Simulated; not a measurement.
# B13C2: a trial structure relaxed, part 2 of 3

Aim: relax B13C2 from this start, structure listed in a database for this formula (R-3m, No. 166), and see where it ends.

DFT PBE, scalar-relativistic, plane waves, PAW. The steps go on from the part before.

**3. Relaxing cell and atoms**

Contents of input.yaml:

```yaml
crystal:
  lattice:
    - [2.8243559241, 1.630642653, 4.0291619438]
    - [-2.8243559241, 1.630642653, 4.0291619438]
    - [0.0, -3.2612853061, 4.0291619438]
  atoms:
    - { symbol: B, position: [0.5, 0.5, 0.5] }
    - { symbol: B, position: [0.80339287, 0.3185897, 0.80339287] }
    - { symbol: B, position: [0.80339287, 0.80339287, 0.3185897] }
    - { symbol: B, position: [0.3185897, 0.80339287, 0.80339287] }
    - { symbol: B, position: [0.6814103, 0.19660713, 0.19660713] }
    - { symbol: B, position: [0.19660713, 0.6814103, 0.19660713] }
    - { symbol: B, position: [0.19660713, 0.19660713, 0.6814103] }
    - { symbol: B, position: [0.00787236, 0.32392314, 0.00787236] }
    - { symbol: B, position: [0.00787236, 0.00787236, 0.32392314] }
    - { symbol: B, position: [0.32392314, 0.00787236, 0.00787236] }
    - { symbol: B, position: [0.67607686, 0.99212764, 0.99212764] }
    - { symbol: B, position: [0.99212764, 0.67607686, 0.99212764] }
    - { symbol: B, position: [0.99212764, 0.99212764, 0.67607686] }
    - { symbol: C, position: [0.61881155, 0.61881155, 0.61881155] }
    - { symbol: C, position: [0.38118845, 0.38118845, 0.38118845] }
basis:
  ecutwfc: 420
kpoints:
  mp_grid: { grid: [9, 9, 9] }
hamiltonian:
  xc: pbe
scf:
  occupations: { method: gaussian, width: 0.1 }
output:
  forces: true
  stress: true
  eigenvalues: true
relax:
  adjacent_minimum: "off"
  f_tol: 0.01
  max_steps: 80
  cell: { stress_tol: 0.05 }
```

Command:

```
$ dft run input.yaml --threads 1 --pin off --max-ram 2560MiB --backend cpu --events-out ev --progress --plain --runs-dir out
```

The log of the run:

```text
Warning: RAYON_NUM_THREADS=1 ignored (pool sized by the plan → 1); use --threads N
Engine: dft, x86_64-unknown-linux-gnu
Pseudopotentials: kind: paw
Pseudopotential: B, paw, valence charge 3, recommended cutoff 420 eV (normal), B.paw
Pseudopotential: C, paw, valence charge 4, recommended cutoff 420 eV (normal), C.paw
Functional definition: PBE
  parameter kappa = 0.804
  parameter beta = 0.06672455060314922
  exchange = pbe_x(kappa = kappa, mu = beta*pi^2/3)
  correlation = pbe_c(beta = beta)
Crystal: 15 atoms, lattice volume = 111.338 Å³
Basis set: ecut = 420 eV, 2191 PW (Γ), exchange–correlation on 72×72×72 points (8 copies of the dense FFT grid, shifted against one another)
Bands: 39, of which v1, the nominal top of the filled ones, is band 24 counted from 1 (23 counted from 0)
Symmetry: 12 space group operations
Space group: R-3m (ITA 166), of the structure as read, at distance tolerance 4.8e-5 Å
k-points: 85 of 729
Non-local potential: B, projectors of the file, l = 0: 2, l = 1: 2, l = 2: 1
Non-local potential: C, projectors of the file, l = 0: 2, l = 1: 2, l = 2: 1
PAW form: soft (Blöchl's): semilocal exchange-correlation on the pseudo side does not see the compensation charge
PAW one-centre angular grid: B, 110 points (default); XC on 64 Gauss nodes
PAW one-centre angular grid: C, 110 points (default); XC on 64 Gauss nodes
Initial density: superposition of atomic densities (neutral atoms: chi_scale 0, normalization atom), corrected by the library's trained network
Initial wavefunctions: pseudopotential atomic-orbital guess
Functional: x = pbe(κ = 0.804, μ = 0.2195149727645171), c = pbe(β = 0.06672455060314922)
SCF iter   1: F=—  HF=-2529.866955 eV  |F-HF|=—  |Δ(HF+E_count)|=         —  Δρ=7.40e-3  dr2=9.16e-2  ethr=1.77e-3  ⟨swp⟩=5.8  Hψ=15626  notcnv=0  defer=173
preconditioner: auto → Kerker (q_TF=auto, 2.363 Å⁻¹)  [metal: Δε(μ)=0.018 eV  Ē_g=12.999 eV  σ=0.100 eV  W_gap=0.10  n_scr=20 (ndim 8)  ℏωp=24.1 eV  f_vac=0.000  D(μ)=3.13/eV (n_scr^D=20)]
SCF iter   2: F=—  HF=-2529.850007 eV  |F-HF|=—  |Δ(HF+E_count)|=   1.69e-2  Δρ=4.02e-3  dr2=2.90e-2  ethr=1.95e-4  ⟨swp⟩=1.0  Hψ=3995  notcnv=0  defer=218
SCF iter   3: F=—  HF=-2529.843196 eV  |F-HF|=—  |Δ(HF+E_count)|=   6.81e-3  Δρ=6.83e-4  dr2=5.48e-4  ethr=6.17e-5  ⟨swp⟩=2.1  Hψ=3959  notcnv=0  defer=218
SCF iter   4: F=—  HF=-2529.843308 eV  |F-HF|=—  |Δ(HF+E_count)|=   1.11e-4  Δρ=2.12e-4  dr2=8.89e-5  ethr=1.16e-6  ⟨swp⟩=2.7  Hψ=4722  notcnv=0  defer=218
SCF iter   5: F=—  HF=-2529.843327 eV  |F-HF|=—  |Δ(HF+E_count)|=   1.92e-5  Δρ=5.27e-5  dr2=4.81e-6  ethr=1.89e-7  ⟨swp⟩=2.7  Hψ=4763  notcnv=0  defer=218
SCF iter   6: F=—  HF=-2529.843329 eV  |F-HF|=—  |Δ(HF+E_count)|=   2.48e-6  Δρ=1.41e-5  dr2=2.72e-7  ethr=1.02e-8  ⟨swp⟩=2.0  Hψ=4204  notcnv=0  defer=218
SCF iter   7: F=-2529.843329 eV  HF=-2529.843329 eV  |F-HF|=3.64e-10  |Δ(HF+E_count)|=   1.65e-7  Δρ=3.64e-6  dr2=2.34e-8  ethr=2.13e-10  ⟨swp⟩=11.4  Hψ=16668  notcnv=0
SCF 1 converged in 7 iterations: F = -2529.843329 eV  dr2 = 2.34e-8
relax step   1: F+E_penalty+E_count = -2529.84332949 eV  Δ(F+E_penalty+E_count) = +0.000e0 eV  max|allowed force component| = 2.505e-1 eV/Å  Δτ_max = 0.0000 Å  P = +1.374 GPa  Ω = 111.338 Å³  (7 SCF iters, dr2 threshold 1.00e-7 eV, accepted)
Crystal: 15 atoms, lattice volume = 111.692 Å³
Basis set: ecut = 420 eV, 2197 PW (Γ), exchange–correlation on 72×72×72 points (8 copies of the dense FFT grid, shifted against one another)
Initial density: handed on by an earlier stage of this run
Initial wavefunctions: those handed on with the density
iter 1 solved again at ethr=2.12e-6 eV; its pass at ethr=3.10e-3 eV (dr2=9.96e-4 eV) is discarded
SCF iter   1: F=—  HF=-2529.846132 eV  |F-HF|=—  |Δ(HF+E_count)|=         —  Δρ=8.77e-4  dr2=9.96e-4  ethr=2.12e-6  ⟨swp⟩=1.2  Hψ=10210  notcnv=0
preconditioner: auto → Kerker (q_TF=auto, 2.362 Å⁻¹)  [metal: Δε(μ)=0.006 eV  Ē_g=12.959 eV  σ=0.100 eV  W_gap=0.03  n_scr=20 (ndim 8)  ℏωp=24.1 eV  f_vac=0.000  D(μ)=3.53/eV (n_scr^D=20)]
SCF iter   2: F=—  HF=-2529.845880 eV  |F-HF|=—  |Δ(HF+E_count)|=   2.52e-4  Δρ=4.38e-4  dr2=2.62e-4  ethr=2.12e-6  ⟨swp⟩=2.0  Hψ=5108  notcnv=0
SCF iter   3: F=—  HF=-2529.845798 eV  |F-HF|=—  |Δ(HF+E_count)|=   8.20e-5  Δρ=9.05e-5  dr2=1.49e-5  ethr=5.58e-7  ⟨swp⟩=2.6  Hψ=5376  notcnv=0
SCF iter   4: F=-2529.845800 eV  HF=-2529.845799 eV  |F-HF|=3.42e-7  |Δ(HF+E_count)|=   8.74e-7  Δρ=2.43e-5  dr2=9.94e-7  ethr=3.19e-9  ⟨swp⟩=7.3  Hψ=18319  notcnv=0
SCF 2 converged in 4 iterations: F = -2529.845800 eV  dr2 = 9.94e-7
relax step   2: F+E_penalty+E_count = -2529.84579968 eV  Δ(F+E_penalty+E_count) = -2.470e-3 eV  max|allowed force component| = 9.632e-2 eV/Å  Δτ_max = 0.0022 Å  P = +0.571 GPa  Ω = 111.692 Å³  energy of the carried Pulay correction = -8.904e-4 eV  (4 SCF iters, dr2 threshold 1.50e-6 eV, accepted)
Crystal: 15 atoms, lattice volume = 111.931 Å³
iter 1 solved again at ethr=9.19e-7 eV; its pass at ethr=3.10e-3 eV (dr2=4.32e-4 eV) is discarded
SCF iter   1: F=—  HF=-2529.845950 eV  |F-HF|=—  |Δ(HF+E_count)|=         —  Δρ=5.59e-4  dr2=4.33e-4  ethr=9.19e-7  ⟨swp⟩=1.1  Hψ=10189  notcnv=0
preconditioner: auto → Kerker (q_TF=auto, 2.361 Å⁻¹)  [metal: Δε(μ)=0.006 eV  Ē_g=12.940 eV  σ=0.100 eV  W_gap=0.04  n_scr=20 (ndim 8)  ℏωp=24.1 eV  f_vac=0.000  D(μ)=3.54/eV (n_scr^D=20)]
SCF iter   2: F=—  HF=-2529.845850 eV  |F-HF|=—  |Δ(HF+E_count)|=   9.93e-5  Δρ=2.85e-4  dr2=1.26e-4  ethr=9.19e-7  ⟨swp⟩=1.2  Hψ=3720  notcnv=0
SCF iter   3: F=—  HF=-2529.845811 eV  |F-HF|=—  |Δ(HF+E_count)|=   3.91e-5  Δρ=6.95e-5  dr2=9.57e-6  ethr=2.68e-7  ⟨swp⟩=2.9  Hψ=5509  notcnv=0
SCF iter   4: F=-2529.845812 eV  HF=-2529.845812 eV  |F-HF|=1.41e-7  |Δ(HF+E_count)|=   4.23e-7  Δρ=2.21e-5  dr2=7.53e-7  ethr=3.19e-9  ⟨swp⟩=7.8  Hψ=16680  notcnv=0
SCF 3 converged in 4 iterations: F = -2529.845812 eV  dr2 = 7.53e-7
relax step   3: F+E_penalty+E_count = -2529.84581192 eV  Δ(F+E_penalty+E_count) = -1.224e-5 eV  max|allowed force component| = 4.736e-3 eV/Å  Δτ_max = 0.0017 Å  P = +0.015 GPa  Ω = 111.931 Å³  energy of the carried Pulay correction = -1.491e-3 eV  (4 SCF iters, dr2 threshold 1.50e-6 eV, accepted)
Initial wavefunctions: pseudopotential atomic-orbital guess (no wavefunctions were taken with the density)
iter 1 solved again at ethr=3.71e-7 eV; its pass at ethr=3.10e-3 eV (dr2=1.74e-4 eV) is discarded
SCF iter   1: F=—  HF=-2529.847385 eV  |F-HF|=—  |Δ(HF+E_count)|=         —  Δρ=3.30e-5  dr2=8.78e-7  ethr=3.71e-7  ⟨swp⟩=3.1  Hψ=25099  notcnv=0
preconditioner: auto → Kerker (q_TF=auto, 2.361 Å⁻¹)  [metal: Δε(μ)=0.006 eV  Ē_g=12.942 eV  σ=0.100 eV  W_gap=0.04  n_scr=20 (ndim 8)  ℏωp=24.1 eV  f_vac=0.000  D(μ)=3.53/eV (n_scr^D=20)]
SCF iter   2: F=—  HF=-2529.847393 eV  |F-HF|=—  |Δ(HF+E_count)|=   8.63e-6  Δρ=1.86e-5  dr2=3.48e-7  ethr=1.87e-9  ⟨swp⟩=2.2  Hψ=5043  notcnv=0
SCF iter   3: F=—  HF=-2529.847394 eV  |F-HF|=—  |Δ(HF+E_count)|=   3.22e-7  Δρ=4.61e-6  dr2=4.28e-8  ethr=7.41e-10  ⟨swp⟩=2.5  Hψ=5339  notcnv=0
SCF iter   4: F=—  HF=-2529.847394 eV  |F-HF|=—  |Δ(HF+E_count)|=   2.42e-8  Δρ=1.05e-6  dr2=5.58e-10  ethr=9.10e-11  ⟨swp⟩=2.0  Hψ=5159  notcnv=0
SCF iter   5: F=-2529.847394 eV  HF=-2529.847394 eV  |F-HF|=9.55e-12  |Δ(HF+E_count)|=  7.79e-10  Δρ=1.56e-7  dr2=4.37e-11  ethr=1.00e-12  ⟨swp⟩=6.4  Hψ=11303  notcnv=0
SCF 4 converged in 5 iterations: F = -2529.847394 eV  dr2 = 4.37e-11
relax step   4: F+E_penalty+E_count = -2529.84739358 eV  Δ(F+E_penalty+E_count) = -1.582e-3 eV  max|allowed force component| = 4.317e-3 eV/Å  Δτ_max = 0.0000 Å  P = +0.033 GPa  Ω = 111.931 Å³  stress off target by 5.44e-2 GPa  SCF on the basis re-selected at this cell (its energy is not comparable with the rows above)  (5 SCF iters)
basis re-selected at this cell: Δ(F+E_penalty+E_count) = -1.582e-3 eV, ΔP = +0.017 GPa vs the last step (what re-selecting the basis moved, of the pressure what is left beyond the Pulay correction that the steps carried, after the strain that the cell walked since its last selection, with what the two solves' SCF thresholds leave and, on support functions, any second-order correction that the steps lacked; it is no measure of the basis error at this ecutwfc). This SCF's stress stands 5.44e-2 GPa from its target on what of the cell is left free (relax.cell.stress_tol is 5.00e-2 GPa) and its largest allowed force component is 4.32e-3 eV/Å (relax.f_tol is 1.00e-2 eV/Å): not within both, so this SCF does not close the relaxation
Crystal: 15 atoms, lattice volume = 111.943 Å³
iter 1 solved again at ethr=6.45e-9 eV; its pass at ethr=3.10e-3 eV (dr2=3.03e-6 eV) is discarded
SCF iter   1: F=—  HF=-2529.847362 eV  |F-HF|=—  |Δ(HF+E_count)|=         —  Δρ=4.37e-5  dr2=3.06e-6  ethr=6.45e-9  ⟨swp⟩=1.3  Hψ=10195  notcnv=0
preconditioner: auto → Kerker (q_TF=auto, 2.361 Å⁻¹)  [metal: Δε(μ)=0.006 eV  Ē_g=12.941 eV  σ=0.100 eV  W_gap=0.04  n_scr=20 (ndim 8)  ℏωp=24.1 eV  f_vac=0.000  D(μ)=3.54/eV (n_scr^D=20)]
SCF iter   2: F=—  HF=-2529.847369 eV  |F-HF|=—  |Δ(HF+E_count)|=   7.16e-6  Δρ=2.33e-5  dr2=1.00e-6  ethr=6.45e-9  ⟨swp⟩=1.0  Hψ=3315  notcnv=0
SCF iter   3: F=—  HF=-2529.847369 eV  |F-HF|=—  |Δ(HF+E_count)|=   3.49e-7  Δρ=3.45e-6  dr2=2.49e-8  ethr=2.13e-9  ⟨swp⟩=2.3  Hψ=4532  notcnv=0
SCF iter   4: F=-2529.847369 eV  HF=-2529.847369 eV  |F-HF|=3.16e-10  |Δ(HF+E_count)|=   1.46e-9  Δρ=1.25e-6  dr2=2.56e-9  ethr=1.58e-11  ⟨swp⟩=4.9  Hψ=10666  notcnv=0
SCF 5 converged in 4 iterations: F = -2529.847369 eV  dr2 = 2.56e-9
relax step   5: F+E_penalty+E_count = -2529.84736861 eV  Δ(F+E_penalty+E_count) = +2.497e-5 eV  max|allowed force component| = 2.296e-3 eV/Å  Δτ_max = 0.0001 Å  P = +0.004 GPa  Ω = 111.943 Å³  energy of the carried Pulay correction = -2.951e-5 eV  (4 SCF iters, dr2 threshold 7.40e-9 eV, accepted)
iter 1 solved again at ethr=3.49e-7 eV; its pass at ethr=3.10e-3 eV (dr2=1.64e-4 eV) is discarded
SCF iter   1: F=—  HF=-2529.847389 eV  |F-HF|=—  |Δ(HF+E_count)|=         —  Δρ=1.55e-6  dr2=3.36e-9  ethr=3.49e-7  ⟨swp⟩=3.1  Hψ=25127  notcnv=0
eigensolver tolerance schedule: the retry pair's looser diagonalisation over-reported the residual by 48785.25 of it (diagonalisation noise at an unbounded share of the residual, at the tolerance the schedule requests for it); recorded, not acted on — ethr = c·dr2/N_el stays at c = 1.0e-1
SCF iter   2: F=—  HF=-2529.847396 eV  |F-HF|=—  |Δ(HF+E_count)|=   7.23e-6  Δρ=8.52e-7  dr2=1.17e-9  ethr=7.15e-12  ⟨swp⟩=3.2  Hψ=7141  notcnv=0
SCF iter   3: F=—  HF=-2529.847396 eV  |F-HF|=—  |Δ(HF+E_count)|=  5.43e-10  Δρ=3.83e-7  dr2=2.09e-10  ethr=2.48e-12  ⟨swp⟩=2.2  Hψ=4964  notcnv=0
SCF iter   4: F=-2529.847396 eV  HF=-2529.847396 eV  |F-HF|=1.82e-12  |Δ(HF+E_count)|=  5.28e-11  Δρ=1.90e-7  dr2=4.18e-11  ethr=1.00e-12  ⟨swp⟩=6.2  Hψ=10418  notcnv=0
SCF 6 converged in 4 iterations: F = -2529.847396 eV  dr2 = 4.18e-11
relax step   6: F+E_penalty+E_count = -2529.84739617 eV  Δ(F+E_penalty+E_count) = -2.756e-5 eV  max|allowed force component| = 2.290e-3 eV/Å  Δτ_max = 0.0000 Å  P = +0.004 GPa  Ω = 111.943 Å³  stress off target by 6.70e-3 GPa  SCF on the basis re-selected at this cell (its energy is not comparable with the rows above)  (4 SCF iters)
basis re-selected at this cell: Δ(F+E_penalty+E_count) = -2.756e-5 eV, ΔP = +0.000 GPa vs the last step (what re-selecting the basis moved, of the pressure what is left beyond the Pulay correction that the steps carried, after the strain that the cell walked since its last selection, with what the two solves' SCF thresholds leave and, on support functions, any second-order correction that the steps lacked; it is no measure of the basis error at this ecutwfc). This SCF's stress stands 6.70e-3 GPa from its target on what of the cell is left free (relax.cell.stress_tol is 5.00e-2 GPa) and its largest allowed force component is 2.29e-3 eV/Å (relax.f_tol is 1.00e-2 eV/Å): within both
SCF converged after 4 iterations
Free energy (F): -2529.847396 eV
Harris-Foulkes:  -2529.847396 eV  (|F-HF|=1.82e-12)
Internal energy: -2529.829711 eV  (E = F + TS)
E sigma→0 (E₀):  -2529.838554 eV
Entropy (-TS):   -0.017685 eV (-1.179 meV/atom)
Fermi energy:    7.492358 eV
--- Per-component energies (eV) ---
  E_band       = 92.472018
  E_kinetic    = 823.967805
  E_local      = -621.225416  (includes V_loc(G=0)·N_el)
  E_nonlocal   = 204.929268
  E_hartree    = 175.897440
  E_xc         = -516.539679
  E_vxc        = -618.287963  (∫ρ·V_xc dr)
  E_paw        = -1220.845213  (= ΣΔE_a)
  E_vpaw       = -48.706646  (= ΣTr[D̂ρ^β])
  E_aug_tail   = -0.000018  (compensation charges beyond the density's cutoff)
  E_ewald      = -1376.013898
  E_smearing   = -0.017685  (= −TS)
  E_closure    = 0.000000  (closes the sum)
  Σ components = -2529.847396   (vs F -2529.847396, Δ=0.00e0)
--- Forces (eV/Å), atoms counted from 1 ---
  atom   1  B      0.00000000    -0.00000000    -0.00000000
  atom   2  B     -0.00058431     0.00033735     0.00026414
  atom   3  B      0.00000000    -0.00067470     0.00026414
  atom   4  B      0.00058431     0.00033735     0.00026414
  atom   5  B     -0.00058431    -0.00033735    -0.00026414
  atom   6  B      0.00058431    -0.00033735    -0.00026414
  atom   7  B      0.00000000     0.00067470    -0.00026414
  atom   8  B     -0.00198327     0.00114504     0.00162931
  atom   9  B      0.00000000    -0.00229008     0.00162931
  atom  10  B      0.00198327     0.00114504     0.00162931
  atom  11  B     -0.00198327    -0.00114504    -0.00162931
  atom  12  B      0.00198327    -0.00114504    -0.00162931
  atom  13  B      0.00000000     0.00229008    -0.00162931
  atom  14  C      0.00000000     0.00000000    -0.00027273
  atom  15  C      0.00000000    -0.00000000     0.00027273
  max |Σ_I F_I| component: 2.75e-17 eV/Å
--- Stress (GPa, compression-positive) ---
        0.006699       0.000000       0.000000
        0.000000       0.006699       0.000000
        0.000000       0.000000      -0.000461
  P = ⅓ Tr σ = 0.0043 GPa (0.043 kbar)
--- Band table (eV; the first three rows and the last of 85) ---
  k-point 0: bands = ["-7.4791", "-4.4937", "-4.2364", "-2.2134", "-2.2134", "-1.5413", "0.1733", "0.1733", "1.0887", "1.2297", "1.2297", "2.2271", "2.4669", "2.4669", "2.6967", "5.2509", "5.2509", "5.8094", "6.2801", "6.4473", "6.9460", "6.9460", "7.8003", "7.8003", "12.9964", "12.9964", "13.3803", "13.3803", "13.9221", "15.0198", "15.1792", "15.1792", "16.0435", "16.1165", "16.9873", "17.4158", "17.4158", "17.7464", "17.7464"]
  k-point 1: bands = ["-7.4213", "-4.6474", "-4.2603", "-2.2320", "-2.1647", "-1.6379", "0.2905", "0.3191", "0.9903", "1.1113", "1.3243", "1.8581", "2.7623", "2.9083", "3.0170", "4.7695", "5.2429", "5.9676", "6.1011", "6.4128", "6.7864", "7.0282", "7.6485", "7.8111", "12.6245", "12.8913", "13.3033", "13.6172", "14.1520", "15.0683", "15.1347", "15.3171", "15.5925", "16.1335", "17.0332", "17.0862", "17.4934", "17.5093", "17.6272"]
  k-point 2: bands = ["-7.2500", "-5.0416", "-4.3154", "-2.2732", "-2.0405", "-1.8208", "0.4308", "0.5885", "0.6237", "1.1912", "1.4445", "2.1171", "3.2641", "3.3045", "3.4560", "4.4758", "4.9846", "5.7137", "5.8621", "6.3403", "6.6331", "6.9792", "7.2426", "7.8384", "11.9491", "12.5627", "13.0396", "14.1160", "14.4973", "14.9477", "14.9984", "15.1661", "15.6473", "16.2590", "16.6373", "16.9695", "17.2277", "17.4304", "17.6842"]
  k-point 84: bands = ["-6.6786", "-5.4337", "-4.2904", "-3.0615", "-2.4850", "-2.3219", "-0.4666", "-0.2934", "1.3409", "2.0938", "2.4248", "3.3900", "4.1812", "4.2203", "4.6176", "4.9837", "5.0478", "5.2068", "5.9365", "5.9448", "6.7119", "6.9220", "6.9776", "7.3931", "11.2359", "11.2945", "12.3263", "12.4546", "13.0696", "13.1277", "14.5864", "15.2387", "15.8600", "16.1853", "16.2208", "16.4438", "16.4847", "17.6586", "17.7406"]
--- Relaxed structure (4 steps of the walk, 4 accepted, 2 SCFs on fresh bases) ---
  F+E_penalty+E_count = -2529.84739617 eV   max|allowed force component| = 2.290e-3 eV/Å   (the final SCF, on the basis selected at the relaxed cell)
  cell:  # Å, volume = 111.9432 Å³
    - [2.828386550881994, 1.6329697365073266, 4.039519757855264]
    - [-2.828386550881994, 1.6329697365073266, 4.039519757855264]
    - [5.56181116520264e-34, -3.265939473064782, 4.0395197578349995]
  atoms:
    - { symbol: B, position: [0.5, 0.5, 0.5] }
    - { symbol: B, position: [0.8035575404514544, 0.3183252278085592, 0.8035575404514543] }
    - { symbol: B, position: [0.8035575404514546, 0.8035575404514546, 0.31832522780855915] }
    - { symbol: B, position: [0.3183252278085592, 0.8035575404514544, 0.8035575404514543] }
    - { symbol: B, position: [0.6816747721914408, 0.1964424595485456, 0.19644245954854556] }
    - { symbol: B, position: [0.1964424595485456, 0.6816747721914408, 0.19644245954854556] }
    - { symbol: B, position: [0.19644245954854558, 0.19644245954854558, 0.6816747721914408] }
    - { symbol: B, position: [0.007787887374125849, 0.32383666599055616, 0.007787887374125807] }
    - { symbol: B, position: [0.0077878873741258625, 0.0077878873741258625, 0.32383666599055616] }
    - { symbol: B, position: [0.32383666599055616, 0.007787887374125849, 0.007787887374125807] }
    - { symbol: B, position: [0.6761633340094437, 0.992212112625874, 0.992212112625874] }
    - { symbol: B, position: [0.992212112625874, 0.6761633340094437, 0.992212112625874] }
    - { symbol: B, position: [0.9922121126258742, 0.9922121126258742, 0.6761633340094438] }
    - { symbol: C, position: [0.6191277364505362, 0.6191277364505362, 0.6191277364505362] }
    - { symbol: C, position: [0.3808722635494638, 0.3808722635494638, 0.38087226354946374] }
```

Run time: 4.5 min. Hardware: 1 thread of an x86-64 CPU, shared host; peak memory 0.58 GiB.

The steps of the relaxation:

| step | E - E(step 1) (eV/cell) | largest force component (eV/Å) | pressure (GPa) | volume (Å³) |
| --- | --- | --- | --- | --- |
| 1 | 0.0000 | 0.2505 | 1.37 | 111.34 |
| 2 | -0.0025 | 0.0963 | 0.57 | 111.69 |
| 3 | -0.0025 | 0.0047 | 0.02 | 111.93 |
| 4 | -0.0041 | 0.0043 | 0.03 | 111.93 |
| 5 | -0.0040 | 0.0023 | 0.00 | 111.94 |
| 6 | -0.0041 | 0.0023 | 0.00 | 111.94 |

Step 1 is the start. Steps 4, 6 each repeat the geometry before them on a plane-wave basis chosen anew, so the energy can jump there without any move.

|  | before | after | change |
| --- | --- | --- | --- |
| a (Å) | 5.184 | 5.195 | +0.2 % |
| b (Å) | 5.184 | 5.195 | +0.2 % |
| c (Å) | 5.184 | 5.195 | +0.2 % |
| α (°) | 66.03 | 65.98 | -0.1 % |
| β (°) | 66.03 | 65.98 | -0.1 % |
| γ (°) | 66.03 | 65.98 | -0.1 % |
| volume (Å³/atom) | 7.42 | 7.46 | +0.5 % |
| shortest distance (Å) | 1.436 | 1.444 | +0.5 % |
| space group (0.01 Å) | R-3m | R-3m | same |

Forces and stress were held to the start's 12 operations: a distortion of lower symmetry was not tested.

(Part 2 of 3 ends here.)
